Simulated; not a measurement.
# Nb3SiTe6: structure and electronic properties, part 2 of 3

This session takes Nb3SiTe6 and sets out to find the equilibrium cell.

DFT PBEsol, scalar-relativistic, plane waves, PAW. The steps go on from the part before.

**3. Full relaxation**

input.yaml

```yaml
crystal:
  lattice:
    - [6.418526, 0.0, 0.0]
    - [0.0, 14.940604, 0.0]
    - [0.0, 0.0, 11.638389]
  atoms:
    - { symbol: Nb, position: [0.167012, 0.25, 0.83596] }
    - { symbol: Nb, position: [0.667012, 0.25, 0.66404] }
    - { symbol: Nb, position: [0.332988, 0.75, 0.33596] }
    - { symbol: Nb, position: [0.832988, 0.75, 0.16404] }
    - { symbol: Nb, position: [0.697784, 0.25, 0.966261] }
    - { symbol: Nb, position: [0.197784, 0.25, 0.533739] }
    - { symbol: Nb, position: [0.802216, 0.75, 0.466261] }
    - { symbol: Nb, position: [0.302216, 0.75, 0.033739] }
    - { symbol: Nb, position: [0.968399, 0.25, 0.31187] }
    - { symbol: Nb, position: [0.468399, 0.25, 0.18813] }
    - { symbol: Nb, position: [0.531601, 0.75, 0.81187] }
    - { symbol: Nb, position: [0.031601, 0.75, 0.68813] }
    - { symbol: Si, position: [0.075383, 0.25, 0.074795] }
    - { symbol: Si, position: [0.575383, 0.25, 0.425205] }
    - { symbol: Si, position: [0.424617, 0.75, 0.574795] }
    - { symbol: Si, position: [0.924617, 0.75, 0.925205] }
    - { symbol: Te, position: [0.849042, 0.378096, 0.816801] }
    - { symbol: Te, position: [0.349042, 0.121904, 0.683199] }
    - { symbol: Te, position: [0.650958, 0.621904, 0.316801] }
    - { symbol: Te, position: [0.150958, 0.878096, 0.183199] }
    - { symbol: Te, position: [0.150958, 0.621904, 0.183199] }
    - { symbol: Te, position: [0.650958, 0.878096, 0.316801] }
    - { symbol: Te, position: [0.349042, 0.378096, 0.683199] }
    - { symbol: Te, position: [0.849042, 0.121904, 0.816801] }
    - { symbol: Te, position: [0.795798, 0.375408, 0.155152] }
    - { symbol: Te, position: [0.295798, 0.124592, 0.344848] }
    - { symbol: Te, position: [0.704202, 0.624592, 0.655152] }
    - { symbol: Te, position: [0.204202, 0.875408, 0.844848] }
    - { symbol: Te, position: [0.204202, 0.624592, 0.844848] }
    - { symbol: Te, position: [0.704202, 0.875408, 0.655152] }
    - { symbol: Te, position: [0.295798, 0.375408, 0.344848] }
    - { symbol: Te, position: [0.795798, 0.124592, 0.155152] }
    - { symbol: Te, position: [0.356312, 0.372007, 0.997828] }
    - { symbol: Te, position: [0.856312, 0.127993, 0.502172] }
    - { symbol: Te, position: [0.143688, 0.627993, 0.497828] }
    - { symbol: Te, position: [0.643688, 0.872007, 0.002172] }
    - { symbol: Te, position: [0.643688, 0.627993, 0.002172] }
    - { symbol: Te, position: [0.143688, 0.872007, 0.497828] }
    - { symbol: Te, position: [0.856312, 0.372007, 0.502172] }
    - { symbol: Te, position: [0.356312, 0.127993, 0.997828] }
basis:
  ecutwfc: 420
kpoints:
  mp_grid: { grid: [6, 4, 4] }
hamiltonian:
  xc: pbesol
scf:
  occupations: { method: gaussian, width: 0.1 }
output:
  forces: true
  stress: true
  eigenvalues: true
  write_density: true
  write_potential: true
  elf: true
  volumetric_format: npy
relax:
  adjacent_minimum: "off"
  f_tol: 0.005
  max_steps: 80
  cell: { stress_tol: 0.05 }
```

Command:

```console
$ dft run input.yaml --threads 8 --pin off --max-ram 22528MiB --backend cpu --events-out ev --progress --plain --runs-dir out
```

The log of the run:

```text
Warning: RAYON_NUM_THREADS=8 ignored (pool sized by the plan → 8); use --threads N
Engine: dft, x86_64-unknown-linux-gnu
Pseudopotentials: kind: paw
Pseudopotential: Nb, paw, valence charge 13, recommended cutoff 420 eV (normal), Nb.paw
Pseudopotential: Si, paw, valence charge 4, recommended cutoff 420 eV (normal), Si.paw
Pseudopotential: Te, paw, valence charge 16, recommended cutoff 420 eV (normal), Te.paw
Functional definition: PBEsol
  exchange = pbesol_x
  correlation = pbesol_c
Crystal: 40 atoms, lattice volume = 1116.083 Å³
Basis set: ecut = 420 eV, 21811 PW (Γ), exchange–correlation on 90×200×160 points (8 copies of the dense FFT grid, shifted against one another)
Bands: 334, of which v1, the nominal top of the filled ones, is band 278 counted from 1 (277 counted from 0)
Symmetry: 8 space group operations
Space group: Pnma (ITA 62), of the structure as read, at distance tolerance 1.0e-4 Å
k-points: 36 of 96
Non-local potential: Nb, projectors of the file, l = 0: 3, l = 1: 2, l = 2: 2, l = 3: 1
Non-local potential: Si, projectors of the file, l = 0: 2, l = 1: 2, l = 2: 2
Non-local potential: Te, projectors of the file, l = 0: 2, l = 1: 2, l = 2: 2, l = 3: 2
PAW form: soft (Blöchl's): semilocal exchange-correlation on the pseudo side does not see the compensation charge
PAW frozen core: Nb, regenerated for the run's functional, and the local potential with it (the file was generated under x = pbe(κ = 0.804, μ = 0.2195149727645171), c = pbe(β = 0.06672455060314922))
PAW frozen core: Si, regenerated for the run's functional, and the local potential with it (the file was generated under x = pbe(κ = 0.804, μ = 0.2195149727645171), c = pbe(β = 0.06672455060314922))
PAW frozen core: Te, regenerated for the run's functional, and the local potential with it (the file was generated under x = pbe(κ = 0.804, μ = 0.2195149727645171), c = pbe(β = 0.06672455060314922))
PAW one-centre angular grid: Nb, 590 points (default); XC on 64 Gauss nodes
PAW one-centre angular grid: Si, 110 points (default); XC on 64 Gauss nodes
PAW one-centre angular grid: Te, 590 points (default); XC on 64 Gauss nodes
Initial density: superposition of atomic densities (neutral atoms: chi_scale 0, normalization atom), corrected by the library's trained network
Initial wavefunctions: pseudopotential atomic-orbital guess
Functional: x = pbesol(κ = 0.804, μ = 0.12345679012345678), c = pbesol(β = 0.046)
SCF iter   1: F=—  HF=-222087.645209 eV  |F-HF|=—  |Δ(HF+E_count)|=         —  Δρ=5.54e-3  dr2=3.49e-1  ethr=1.77e-3  ⟨swp⟩=6.0  Hψ=50596  notcnv=0  defer=54
preconditioner: auto → LDOS  [metal: Δε(μ)=0.004 eV  Ē_g=6.978 eV  σ=0.100 eV  W_gap=0.02  n_scr=286 (ndim 8)  ℏωp=16.5 eV  f_vac=0.078  D(μ)=20.00/eV (n_scr^D=108)  β→1.0]
SCF iter   2: F=—  HF=-222087.666619 eV  |F-HF|=—  |Δ(HF+E_count)|=   2.14e-2  Δρ=2.39e-3  dr2=1.76e-1  ethr=6.28e-5  ⟨swp⟩=2.0  Hψ=19419  notcnv=0  defer=1458
SCF iter   3: F=—  HF=-222087.630079 eV  |F-HF|=—  |Δ(HF+E_count)|=   3.65e-2  Δρ=7.02e-4  dr2=1.53e-2  ethr=3.16e-5  ⟨swp⟩=2.0  Hψ=14431  notcnv=0  defer=1458
SCF iter   4: F=—  HF=-222087.627573 eV  |F-HF|=—  |Δ(HF+E_count)|=   2.51e-3  Δρ=2.27e-4  dr2=9.35e-4  ethr=2.76e-6  ⟨swp⟩=2.0  Hψ=19433  notcnv=0  defer=1458
SCF iter   5: F=—  HF=-222087.627497 eV  |F-HF|=—  |Δ(HF+E_count)|=   7.60e-5  Δρ=7.78e-5  dr2=1.37e-4  ethr=1.68e-7  ⟨swp⟩=2.0  Hψ=19933  notcnv=0  defer=1458
SCF iter   6: F=—  HF=-222087.627480 eV  |F-HF|=—  |Δ(HF+E_count)|=   1.65e-5  Δρ=3.40e-5  dr2=2.55e-5  ethr=2.46e-8  ⟨swp⟩=2.6  Hψ=18285  notcnv=0  defer=1458
SCF iter   7: F=—  HF=-222087.626972 eV  |F-HF|=—  |Δ(HF+E_count)|=   5.08e-4  Δρ=1.15e-5  dr2=2.87e-6  ethr=4.58e-9  ⟨swp⟩=2.0  Hψ=15157  notcnv=0  defer=207
SCF iter   8: F=—  HF=-222087.626972 eV  |F-HF|=—  |Δ(HF+E_count)|=   1.81e-7  Δρ=3.70e-6  dr2=2.05e-7  ethr=5.16e-10  ⟨swp⟩=2.0  Hψ=13816  notcnv=0  defer=207
SCF iter   9: F=-222087.626972 eV  HF=-222087.626972 eV  |F-HF|=5.70e-9  |Δ(HF+E_count)|=   1.57e-8  Δρ=1.20e-6  dr2=1.54e-8  ethr=1.80e-11  ⟨swp⟩=14.9  Hψ=86630  notcnv=0
SCF 1 converged in 9 iterations: F = -222087.626972 eV  dr2 = 1.54e-8
relax step   1: F+E_penalty+E_count = -222087.62697184 eV  Δ(F+E_penalty+E_count) = +0.000e0 eV  max|allowed force component| = 3.462e-1 eV/Å  Δτ_max = 0.0000 Å  P = -3.383 GPa  Ω = 1116.083 Å³  (9 SCF iters, dr2 threshold 1.00e-7 eV, accepted)
[... from here on, the SCF cycles and remarks between the steps are left out, and one step in 2 is shown ...]
relax step   2: F+E_penalty+E_count = -222086.87032424 eV  Δ(F+E_penalty+E_count) = +7.566e-1 eV  max|allowed force component| = 8.460e-1 eV/Å  Δτ_max = 0.0590 Å  P = +6.324 GPa  Ω = 985.392 Å³  energy of the carried Pulay correction = +2.182e-2 eV  (8 SCF iters, dr2 threshold 4.00e-6 eV, rejected (line search))
relax step   4: F+E_penalty+E_count = -222088.41661569 eV  Δ(F+E_penalty+E_count) = -1.633e-1 eV  max|allowed force component| = 7.563e-2 eV/Å  Δτ_max = 0.0529 Å  P = +0.158 GPa  Ω = 1023.752 Å³  energy of the carried Pulay correction = +1.514e-2 eV  (7 SCF iters, dr2 threshold 1.69e-6 eV, accepted)
relax step   6: F+E_penalty+E_count = -222088.46182068 eV  Δ(F+E_penalty+E_count) = -1.308e-2 eV  max|allowed force component| = 7.104e-2 eV/Å  Δτ_max = 0.0254 Å  P = +0.016 GPa  Ω = 1006.180 Å³  energy of the carried Pulay correction = +1.817e-2 eV  (6 SCF iters, dr2 threshold 1.02e-6 eV, accepted)
relax step   8: F+E_penalty+E_count = -222088.46728895 eV  Δ(F+E_penalty+E_count) = -1.546e-4 eV  max|allowed force component| = 5.526e-3 eV/Å  Δτ_max = 0.0043 Å  P = +0.005 GPa  Ω = 1007.182 Å³  energy of the carried Pulay correction = +1.799e-2 eV  (7 SCF iters, dr2 threshold 8.52e-9 eV, accepted)
relax step  10: F+E_penalty+E_count = -222088.45164616 eV  Δ(F+E_penalty+E_count) = +1.565e-2 eV  max|allowed force component| = 2.121e-3 eV/Å  Δτ_max = 0.0000 Å  P = -0.003 GPa  Ω = 1007.284 Å³  stress off target by 7.07e-3 GPa  SCF on the basis re-selected at this cell (its energy is not comparable with the rows above)  (6 SCF iters)
[... 1 line left out ...]
SCF converged after 6 iterations
Free energy (F): -222088.451646 eV
Harris-Foulkes:  -222088.451646 eV  (|F-HF|=5.82e-11)
Internal energy: -222088.353828 eV  (E = F + TS)
E sigma→0 (E₀):  -222088.402737 eV
Entropy (-TS):   -0.097818 eV (-2.445 meV/atom)
Fermi energy:    11.426622 eV
--- Per-component energies (eV) ---
  E_band       = -6938.194628
  E_kinetic    = 9264.144612
  E_local      = -42488.702411  (includes V_loc(G=0)·N_el)
  E_nonlocal   = -5821.724193
  E_hartree    = 23910.148686
  E_xc         = -5291.587903
  E_vxc        = -5262.081419  (∫ρ·V_xc dr)
  E_paw        = -148249.103697  (= ΣΔE_a)
  E_vpaw       = -10450.123664  (= ΣTr[D̂ρ^β])
  E_aug_tail   = -0.004411  (compensation charges beyond the density's cutoff)
  E_ewald      = -53422.910825
  E_core_change = 11.386315  (= ΣΔE_core)
  E_smearing   = -0.097818  (= −TS)
  E_closure    = 0.000000  (closes the sum)
  Σ components = -222088.451646   (vs F -222088.451646, Δ=0.00e0)
--- Forces (eV/Å), atoms counted from 1 ---
  atom   1  Nb    -0.00184372     0.00000000     0.00178253
  atom   2  Nb    -0.00184372     0.00000000    -0.00178253
  atom   3  Nb     0.00184372    -0.00000000     0.00178253
  atom   4  Nb     0.00184372    -0.00000000    -0.00178253
  atom   5  Nb     0.00080350     0.00000000    -0.00045074
  atom   6  Nb     0.00080350     0.00000000     0.00045074
  atom   7  Nb    -0.00080350    -0.00000000    -0.00045074
  atom   8  Nb    -0.00080350    -0.00000000     0.00045074
  atom   9  Nb     0.00127473    -0.00000000     0.00175428
  atom  10  Nb     0.00127473    -0.00000000    -0.00175428
  atom  11  Nb    -0.00127473     0.00000000     0.00175428
  atom  12  Nb    -0.00127473     0.00000000    -0.00175428
  atom  13  Si    -0.00036442     0.00000000    -0.00212091
  atom  14  Si    -0.00036442     0.00000000     0.00212091
  atom  15  Si     0.00036442    -0.00000000    -0.00212091
  atom  16  Si     0.00036442    -0.00000000     0.00212091
  atom  17  Te     0.00085288     0.00073170     0.00077372
  atom  18  Te     0.00085288    -0.00073170    -0.00077372
  atom  19  Te    -0.00085288    -0.00073170     0.00077372
  atom  20  Te    -0.00085288     0.00073170    -0.00077372
  atom  21  Te    -0.00085288    -0.00073170    -0.00077372
  atom  22  Te    -0.00085288     0.00073170     0.00077372
  atom  23  Te     0.00085288     0.00073170    -0.00077372
  atom  24  Te     0.00085288    -0.00073170     0.00077372
  atom  25  Te    -0.00023584     0.00082153    -0.00025212
  atom  26  Te    -0.00023584    -0.00082153     0.00025212
  atom  27  Te     0.00023584    -0.00082153    -0.00025212
  atom  28  Te     0.00023584     0.00082153     0.00025212
  atom  29  Te     0.00023584    -0.00082153     0.00025212
  atom  30  Te     0.00023584     0.00082153    -0.00025212
  atom  31  Te    -0.00023584     0.00082153     0.00025212
  atom  32  Te    -0.00023584    -0.00082153    -0.00025212
  atom  33  Te    -0.00050300     0.00090598     0.00002853
  atom  34  Te    -0.00050300    -0.00090598    -0.00002853
  atom  35  Te     0.00050300    -0.00090598     0.00002853
  atom  36  Te     0.00050300     0.00090598    -0.00002853
  atom  37  Te     0.00050300    -0.00090598    -0.00002853
  atom  38  Te     0.00050300     0.00090598     0.00002853
  atom  39  Te    -0.00050300     0.00090598    -0.00002853
  atom  40  Te    -0.00050300    -0.00090598     0.00002853
  max |Σ_I F_I| component: 1.19e-18 eV/Å
--- Stress (GPa, compression-positive) ---
       -0.000906      -0.000000      -0.000000
       -0.000000      -0.007067       0.000000
       -0.000000       0.000000      -0.001606
  P = ⅓ Tr σ = -0.0032 GPa (-0.032 kbar)
--- Band table (eV; the first three rows and the last of 36) ---
[... 4 lines left out ...]
--- Relaxed structure (9 steps of the walk, 8 accepted, 1 SCFs on fresh bases) ---
  F+E_penalty+E_count = -222088.45164616 eV   max|allowed force component| = 2.121e-3 eV/Å   (the final SCF, on the basis selected at the relaxed cell)
  cell:  # Å, volume = 1007.2840 Å³
    - [6.321956082826853, -2.725989705136042e-33, 1.2289691345522212e-34]
    - [-4.542054622229459e-33, 13.933597706200791, 4.854538090368966e-34]
    - [2.2284276572085384e-34, 3.781574206172065e-34, 11.435026684912723]
  atoms:
    - { symbol: Nb, position: [0.16973683091546654, 0.24999999999999994, 0.8347654160877804] }
    - { symbol: Nb, position: [0.6697368309154665, 0.24999999999999994, 0.6652345839122195] }
    - { symbol: Nb, position: [0.33026316908453346, 0.75, 0.33476541608778043] }
    - { symbol: Nb, position: [0.8302631690845333, 0.75, 0.16523458391221948] }
    - { symbol: Nb, position: [0.6959181997694358, 0.24999999999999994, 0.9654423694494051] }
    - { symbol: Nb, position: [0.19591819976943592, 0.24999999999999994, 0.5345576305505955] }
    - { symbol: Nb, position: [0.8040818002305641, 0.75, 0.4654423694494046] }
    - { symbol: Nb, position: [0.3040818002305641, 0.75, 0.03455763055059537] }
    - { symbol: Nb, position: [0.9685727001856338, 0.24999999999999994, 0.3116963676424092] }
    - { symbol: Nb, position: [0.46857270018563385, 0.24999999999999994, 0.1883036323575908] }
    - { symbol: Nb, position: [0.5314272998143661, 0.75, 0.8116963676424093] }
    - { symbol: Nb, position: [0.03142729981436612, 0.75, 0.6883036323575908] }
    - { symbol: Si, position: [0.07533730269782181, 0.24999999999999994, 0.07429412412557274] }
    - { symbol: Si, position: [0.5753373026978217, 0.24999999999999994, 0.4257058758744273] }
    - { symbol: Si, position: [0.42466269730217826, 0.75, 0.5742941241255728] }
    - { symbol: Si, position: [0.9246626973021782, 0.75, 0.9257058758744275] }
    - { symbol: Te, position: [0.8506252605159549, 0.3865711971277424, 0.8169046031978473] }
    - { symbol: Te, position: [0.35062526051595516, 0.11342880287225751, 0.6830953968021527] }
    - { symbol: Te, position: [0.649374739484045, 0.6134288028722574, 0.3169046031978473] }
    - { symbol: Te, position: [0.14937473948404487, 0.8865711971277425, 0.18309539680215275] }
    - { symbol: Te, position: [0.14937473948404487, 0.6134288028722574, 0.18309539680215275] }
    - { symbol: Te, position: [0.649374739484045, 0.8865711971277425, 0.3169046031978473] }
    - { symbol: Te, position: [0.35062526051595516, 0.3865711971277424, 0.6830953968021527] }
    - { symbol: Te, position: [0.8506252605159549, 0.11342880287225751, 0.8169046031978473] }
    - { symbol: Te, position: [0.7966440238587525, 0.3832043673356517, 0.15445965788033] }
    - { symbol: Te, position: [0.2966440238587526, 0.11679563266434828, 0.34554034211967] }
    - { symbol: Te, position: [0.7033559761412473, 0.6167956326643483, 0.65445965788033] }
    - { symbol: Te, position: [0.2033559761412474, 0.8832043673356514, 0.8455403421196701] }
    - { symbol: Te, position: [0.2033559761412474, 0.6167956326643483, 0.8455403421196701] }
    - { symbol: Te, position: [0.7033559761412473, 0.8832043673356514, 0.65445965788033] }
    - { symbol: Te, position: [0.2966440238587526, 0.3832043673356517, 0.34554034211967] }
    - { symbol: Te, position: [0.7966440238587525, 0.11679563266434828, 0.15445965788033] }
    - { symbol: Te, position: [0.35575885868174095, 0.37987567077508094, 0.9976608725652817] }
    - { symbol: Te, position: [0.8557588586817407, 0.12012432922491896, 0.5023391274347183] }
    - { symbol: Te, position: [0.14424114131825902, 0.6201243292249187, 0.49766087256528163] }
    - { symbol: Te, position: [0.6442411413182593, 0.8798756707750811, 0.0023391274347184135] }
    - { symbol: Te, position: [0.6442411413182593, 0.6201243292249188, 0.0023391274347184135] }
    - { symbol: Te, position: [0.14424114131825902, 0.879875670775081, 0.49766087256528163] }
    - { symbol: Te, position: [0.8557588586817407, 0.37987567077508094, 0.5023391274347183] }
    - { symbol: Te, position: [0.35575885868174095, 0.12012432922491896, 0.9976608725652817] }
```

Run time: 29 min. Hardware: 8 threads of Intel Xeon Platinum 8375C at 2.90GHz (Ice Lake), shared host; peak memory 17 GiB.

The steps of the relaxation:

| step | E - E(step 1) (eV/cell) | largest force component (eV/Å) | pressure (GPa) | volume (Å³) |
| --- | --- | --- | --- | --- |
| 1 | 0.0000 | 0.3462 | -3.38 | 1116.08 |
| 2 | 0.7566 | 0.8460 | 6.32 | 985.39 |
| 3 | -0.6263 | 0.0477 | -0.70 | 1060.50 |
| 4 | -0.7896 | 0.0756 | 0.16 | 1023.75 |
| 5 | -0.8218 | 0.0443 | 0.53 | 993.54 |
| 6 | -0.8348 | 0.0710 | 0.02 | 1006.18 |
| 7 | -0.8402 | 0.0117 | 0.02 | 1006.98 |
| 8 | -0.8403 | 0.0055 | 0.01 | 1007.18 |
| 9 | -0.8403 | 0.0021 | 0.00 | 1007.28 |
| 10 | -0.8247 | 0.0021 | 0.00 | 1007.28 |

Step 1 is the start. Step 10 repeats the geometry before it on a plane-wave basis chosen anew for that cell, so its energy need not be comparable with the rows above. Step 2 was tried and not accepted.

|  | before | after | change |
| --- | --- | --- | --- |
| a (Å) | 6.419 | 6.322 | -1.5 % |
| b (Å) | 14.941 | 13.934 | -6.7 % |
| c (Å) | 11.638 | 11.435 | -1.7 % |
| volume (Å³/atom) | 27.90 | 25.18 | -9.7 % |
| shortest distance (Å) | 2.716 | 2.681 | -1.3 % |
| space group (0.01 Å) | Pnma | Pnma | same |

Forces and stress were held to the start's 8 operations: a distortion of lower symmetry was not tested.

Density in a lattice plane of the grid's cell (edges 6.32 and 11.44 Å, at 0.250 of the third edge), which holds Nb and Si.

Values in e/Å³, 12 rows by 6 columns:
```
0.22 0.85 0.20 0.18 3.41 0.57
0.40 4.70 0.52 0.10 0.17 0.17
0.15 0.76 0.18 0.15 0.76 0.18
0.10 0.17 0.17 0.40 4.70 0.52
0.18 3.41 0.57 0.22 0.85 0.20
0.24 4.71 0.86 0.41 0.34 0.16
0.37 0.29 0.21 0.27 0.33 0.22
5.04 0.25 0.16 0.33 0.30 1.08
2.18 0.19 0.43 2.18 0.19 0.43
0.33 0.30 1.08 5.04 0.25 0.16
0.27 0.33 0.22 0.37 0.29 0.21
0.41 0.34 0.16 0.24 4.71 0.86
```
Columns run along the first of these edges and rows up along the second, over one cell in 6 and 12 even steps from the bottom left corner. Atoms in the plane (fractional): Nb at (0.17, 0.83), Nb at (0.67, 0.67), Nb at (0.70, 0.97), Nb at (0.20, 0.53), Nb at (0.97, 0.31), Nb at (0.47, 0.19), Si at (0.08, 0.07), Si at (0.58, 0.43).

ELF in the same plane.

Values, 12 rows by 6 columns:
```
0.30 0.41 0.17 0.16 0.77 0.28
0.16 0.21 0.28 0.37 0.29 0.21
0.18 0.39 0.15 0.18 0.39 0.15
0.37 0.29 0.21 0.16 0.21 0.28
0.16 0.77 0.28 0.30 0.41 0.17
0.15 0.71 0.41 0.87 0.61 0.16
0.30 0.32 0.24 0.33 0.46 0.20
0.55 0.14 0.17 0.61 0.81 0.48
0.67 0.24 0.23 0.67 0.24 0.23
0.61 0.81 0.48 0.55 0.14 0.17
0.33 0.46 0.20 0.30 0.32 0.24
0.87 0.61 0.16 0.15 0.71 0.41
```
Columns run along the first of these edges and rows up along the second, over one cell in 6 and 12 even steps from the bottom left corner. Atoms in the plane (fractional): Nb at (0.17, 0.83), Nb at (0.67, 0.67), Nb at (0.70, 0.97), Nb at (0.20, 0.53), Nb at (0.97, 0.31), Nb at (0.47, 0.19), Si at (0.08, 0.07), Si at (0.58, 0.43).

Both are smooth fields of the valence electrons: close to the nuclei they are not physical.

Maxima of ELF outside the ion cores: 0.87 beside Si, off the lines to its neighbours, 1.0 Å from Si; 0.77 beside Te, off the lines to its neighbours, 1.3 Å from Te; 0.70 on the Si–Te line, 1.0 Å from Si.

(Part 2 of 3 ends here.)
